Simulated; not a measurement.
# BaS: stress in a strained cell

BaS is deformed so: equal xx and yy strain of +2 %. What stress and forces result, by LAPW, PAW and all-electron datasets made for the crystal?

Computed with an electronic-structure code (DFT PBE, scalar-relativistic, unless a step's input says otherwise).

## Step 1: The starting structure

The structure is cubic, space group Fm-3m (No. 225). Conventional cell: a = 6.387 Å, b = 6.387 Å, c = 6.387 Å, α = 90.00°, β = 90.00°, γ = 90.00°. Ba (site symmetry m-3m) is surrounded by 6 S at 3.19 Å. Around S (site symmetry m-3m) lie 6 Ba at 3.19 Å.

Coordinates:

```
Ba S
1.0
     0.00000    3.19375    3.19375
     3.19375    0.00000    3.19375
     3.19375    3.19375    0.00000
Ba S
1 1
Direct
  0.00000 0.00000 0.00000
  0.50000 0.50000 0.50000
```

Atoms are numbered in the order of the input: Ba1, S2.

## Step 2: After the deformation

Space group Fm-3m before, I4/mmm after.

## Step 3: LAPW, all electrons

Input file input.yaml:

```yaml
crystal:
  lattice:
    - [0.0, 3.257625, 3.19375]
    - [3.257625, 0.0, 3.19375]
    - [3.257625, 3.257625, 0.0]
  atoms:
    - { symbol: Ba, position: [0.0, 0.0, 0.0] }
    - { symbol: S, position: [0.5, 0.5, 0.5] }
kpoints:
  mp_grid: { grid: [8, 8, 8] }
  band_path:
    path:
      - [0.0, 0.0, 0.0]
      - [0.0, 0.5, 0.5]
      - [0.25, 0.75, 0.5]
      - [0.0, 0.5, 0.0]
      - [0.0, 0.0, 0.0]
      - [0.5, 0.5, 0.0]
      - [0.38005, 0.61995, 0.0]
      - [-0.38005, 0.38005, 0.0]
      - [0.0, 0.0, 0.0]
    npoints: 5
scf:
  occupations: { method: fermi_dirac, width: 0.02 }
hamiltonian:
  xc: pbe
  pseudopotentials: { kind: all_electron, lapw: { basis_error: 0.00025 } }
output:
  forces: true
  stress: true
  eigenvalues: true
```

The run is started by

```
dft run input.yaml --threads 1 --pin off --max-ram 3072MiB --backend cpu --events-out ev --progress --plain --runs-dir out
```

The log of the run, cut to the lines that bear on the results:

```text
LAPW: plane waves up to 6.471 Å⁻¹, error target 2.5e-4 eV per atom; small_component_spin mean_spin; S in spheres of 1.518 Å, 14 of its electrons in bands, Dirac shells []; Ba in spheres of 1.676 Å, 28 of its electrons in bands, Dirac shells []
[...]
Pseudopotentials: kind: all_electron
Pseudopotential: Ba, LAPW, valence charge 28, Koelling and Harmon's equation, gaussian nucleus
Pseudopotential: S, LAPW, valence charge 14, Koelling and Harmon's equation, gaussian nucleus
Functional definition: PBE
[...]
Crystal: 2 atoms, lattice volume = 67.785 Å³
Basis set: ecut = 159.53611132239757 eV, 323 PW (Γ), exchange–correlation at level 2
Bands: 26, of which v1, the nominal top of the filled ones, is band 21 counted from 1 (20 counted from 0)
Symmetry: 16 space group operations
Space group: I4/mmm (ITA 139), of the structure as read, at distance tolerance 4.1e-5 Å
k-points: 59 of 512
[...]
SCF iter   1: F=—  HF=-232239.668082 eV  |F-HF|=—  |Δ(HF+E_count)|=         —  Δρ=2.75e-2  dr2=1.27e0  ethr=3.02e-3  ⟨swp⟩=2.0  Hψ=9855  notcnv=0
[...]
the basis was enlarged: its passes take 451.2 KiB over the memory plan, 1 of 1 planned eigensolver slots
[...]
SCF iter   7: F=-232239.213430 eV  HF=-232239.213430 eV  |F-HF|=5.30e-8  |Δ(HF+E_count)|=   1.85e-6  Δρ=3.71e-6  dr2=9.58e-9  ethr=1.25e-9  ⟨swp⟩=3.0  Hψ=5384  notcnv=0
[...]
NSCF: frozen V_eff on 41 k-points
SCF converged after 7 iterations
Free energy (F): -232239.213430 eV
[...]
E sigma→0 (E₀):  -232239.213430 eV
Fermi energy:    8.527318 eV
[...]
--- Forces (eV/Å), atoms counted from 1 ---
  atom   1  Ba     0.00000000     0.00000000     0.00000000
  atom   2  S      0.00000000    -0.00000000     0.00000000
[...]
--- Stress (GPa, compression-positive) ---
       -1.216633       0.000000       0.000000
        0.000000      -1.216633       0.000000
        0.000000       0.000000       0.107401
  P = ⅓ Tr σ = -0.7753 GPa (-7.753 kbar)
--- Band table (eV; the first three rows and the last of 59) ---
  k-point 0: bands = ["-228.5921", "-195.7073", "-165.7126", "-165.7126", "-165.7085", "-140.4821", "-140.4821", "-140.4767", "-74.4958", "-74.4927", "-74.4927", "-74.4884", "-74.4837", "-18.6900", "-3.7544", "-3.7535", "-3.7535", "-2.8506", "7.3698", "7.3698", "7.4234", "10.8642", [...]
[...]
```

Wall time 20 s (1 thread of Arm Neoverse V1, shared host); peak memory 0.36 GiB.

Result: pressure -0.78 GPa; gap 2.22 eV, indirect from Γ to M.

## Step 4: Frozen-core PAW

Input file input.yaml:

```yaml
crystal:
  lattice:
    - [0.0, 3.257625, 3.19375]
    - [3.257625, 0.0, 3.19375]
    - [3.257625, 3.257625, 0.0]
  atoms:
    - { symbol: Ba, position: [0.0, 0.0, 0.0] }
    - { symbol: S, position: [0.5, 0.5, 0.5] }
kpoints:
  mp_grid: { grid: [8, 8, 8] }
scf:
  occupations: { method: fermi_dirac, width: 0.02 }
hamiltonian:
  xc: pbe
  pseudopotentials: { kind: paw }
output:
  forces: true
  stress: true
  eigenvalues: true
  efg: { contact_densities: true }
```

The run is started by

```
dft run input.yaml --threads 1 --pin off --max-ram 3072MiB --backend cpu --events-out ev --progress --plain --runs-dir out
```

The log of the run, cut to the lines that bear on the results:

```text
Ba: output.efg is read without spin–orbit coupling, which moves field gradients at and beside such atoms by some per cent and up to a factor of two; PAW files take it under magnetization.noncollinear and magnetization.spin_orbit
[...]
Pseudopotentials: kind: paw
Pseudopotential: Ba, paw, valence charge 10, recommended cutoff 420 eV (normal)
Pseudopotential: S, paw, valence charge 6, recommended cutoff 420 eV (normal)
[... 1 set-up line as earlier in the session ...]
[...]
Crystal: 2 atoms, lattice volume = 67.785 Å³
Basis set: ecut = 420 eV, 1339 PW (Γ), exchange–correlation on 64×64×64 points (8 copies of the dense FFT grid, shifted against one another)
Bands: 12, of which v1, the nominal top of the filled ones, is band 8 counted from 1 (7 counted from 0)
[... 2 set-up lines as earlier in the session ...]
k-points: 59 of 512
[...]
Fermi energy:    6.566201 eV
[...]
--- Forces (eV/Å), atoms counted from 1 ---
  atom   1  Ba    -0.00000000     0.00000000    -0.00000000
  atom   2  S      0.00000000    -0.00000000     0.00000000
[...]
--- Stress (GPa, compression-positive) ---
       -1.216539       0.000000       0.000000
        0.000000      -1.216539       0.000000
        0.000000       0.000000       0.107585
  P = ⅓ Tr σ = -0.7752 GPa (-7.752 kbar)
--- PAW observables at the nuclei: V_zz in 10²¹ V/m², potentials from the cell's mean, atoms counted from 1 ---
  atom   1  Ba V_zz =    -2.373146   η = 0.0000   by run symmetry: allowed
            electrostatic potential = -9621.202053 V   contact ρ = 2065462.716878 e/Å³
  atom   2  S  V_zz =    -0.671726   η = 0.0000   by run symmetry: allowed
            electrostatic potential = -1634.659051 V   contact ρ = 19765.711350 e/Å³
--- Band table (eV; the first three rows and the last of 59) ---
  k-point 0: bands = ["-20.6498", "-5.7146", "-5.7139", "-5.7139", "-4.8117", "5.4088", "5.4088", "5.4624", "8.9035", "9.3327", "9.3327", "9.4655"]
[...]
```

Run time: 5.4 s. Hardware: 1 thread of Arm Neoverse V1, shared host; peak memory 0.4 GiB.

In short: pressure -0.78 GPa; gap on the k mesh 2.21 eV; Vzz Ba1 -2.37 (η = 0.00), S2 -0.67 (η = 0.00) (10²¹ V/m²).

## Step 5: All-electron PAW on datasets made for the crystal

input.yaml: that of step 4 with these lines changed.

```diff
@@ -14,3 +14,3 @@
   xc: pbe
-  pseudopotentials: { kind: paw }
+  pseudopotentials: { kind: all_electron, datasets: crystal }
 output:
```

The run is started by

```
dft run input.yaml --threads 1 --pin off --max-ram 3072MiB --backend cpu --events-out ev --progress --plain --runs-dir out
```

The log of the run, cut to the lines that bear on the results:

```text
[...]
Ba: output.efg is read without spin–orbit coupling, which moves field gradients at and beside such atoms by some per cent and up to a factor of two; PAW files take it under magnetization.noncollinear and magnetization.spin_orbit
[...]
[... 1 set-up line as earlier in the session ...]
Pseudopotential: Ba, paw, valence charge 10, recommended cutoff 220 eV (normal), Koelling and Harmon's equation, gaussian nucleus
Pseudopotential: S, paw, valence charge 6, recommended cutoff 220 eV (normal), Koelling and Harmon's equation, gaussian nucleus
[... 1 set-up line as earlier in the session ...]
[...]
Crystal: 2 atoms, lattice volume = 67.785 Å³
Basis set: ecut = 220 eV, 531 PW (Γ), exchange–correlation on 48×48×48 points (8 copies of the dense FFT grid, shifted against one another)
Bands: 12, of which v1, the nominal top of the filled ones, is band 8 counted from 1 (7 counted from 0)
[... 1 set-up line as earlier in the session ...]
[...]
--- Forces (eV/Å), atoms counted from 1 ---
  atom   1  Ba    -0.00000000     0.00000000     0.00000000
  atom   2  S      0.00000000     0.00000000    -0.00000000
[...]
--- Stress (GPa, compression-positive) ---
       -1.216448       0.000000       0.000000
        0.000000      -1.216448       0.000000
        0.000000       0.000000       0.107302
  P = ⅓ Tr σ = -0.7752 GPa (-7.752 kbar)
--- PAW observables at the nuclei: V_zz in 10²¹ V/m², potentials from the cell's mean, atoms counted from 1 ---
  atom   1  Ba V_zz =    -2.379191   η = 0.0000   by run symmetry: allowed
            electrostatic potential = -9621.169598 V   contact ρ = 2065102.252927 e/Å³
  atom   2  S  V_zz =    -0.672897   η = 0.0000   by run symmetry: allowed
            electrostatic potential = -1634.539826 V   contact ρ = 19783.804777 e/Å³
--- Band table (eV; the first three rows and the last of 59) ---
  k-point 0: bands = ["-18.6901", "-3.7544", "-3.7535", "-3.7535", "-2.8506", "7.3699", "7.3699", "7.4234", "10.8645", "11.2940"]
[...]
```

Run time: 8.7 s. Hardware: 1 thread of Arm Neoverse V1, shared host; peak memory 0.47 GiB.

This run gives: pressure -0.78 GPa; gap on the k mesh 2.22 eV; Vzz Ba1 -2.38 (η = 0.00), S2 -0.67 (η = 0.00) (10²¹ V/m²).

## Step 6: Stress and forces compared

Stress (GPa, compression positive):

```csv
method,xx,yy,zz,yz,xz,xy
LAPW,-1.22,-1.22,0.11,0.00,0.00,0.00
PAW,-1.22,-1.22,0.11,0.00,0.00,0.00
crystal datasets,-1.22,-1.22,0.11,0.00,0.00,0.00
```

| method | pressure (GPa) | gap on the k mesh (eV) | Vzz Ba1 (10²¹ V/m²) | Vzz S2 (10²¹ V/m²) | SCF cycles, all passes |
| --- | --- | --- | --- | --- | --- |
| LAPW | -0.78 | 2.22 | – | – | 7 |
| PAW | -0.78 | 2.21 | -2.37 | -0.67 | 6 |
| crystal datasets | -0.78 | 2.22 | -2.38 | -0.67 | 8 |

## Step 7: Results

| quantity | value |
| --- | --- |
| pressure | LAPW -0.78, PAW -0.78, crystal datasets -0.78 GPa |
| largest shear or deviatoric stress (LAPW) | 0.88 GPa |

What this shows: The largest part of the stress beyond the pressure is 0.88 GPa in size, in the zz component; the atoms are carried along and not relaxed. No run of the undeformed cell stands beside it, so the pressure holds what the given cell had before the change. PAW: stress within 0.01 GPa of LAPW. Crystal datasets: stress within 0.01 GPa of LAPW. Spin-orbit coupling is left out, though the cell holds Ba; in elements this heavy it can shift bands and gaps by tenths of an eV.

These are semilocal Kohn-Sham gaps, which aren't the measured quantity. Such gaps usually fall short of the measured ones.
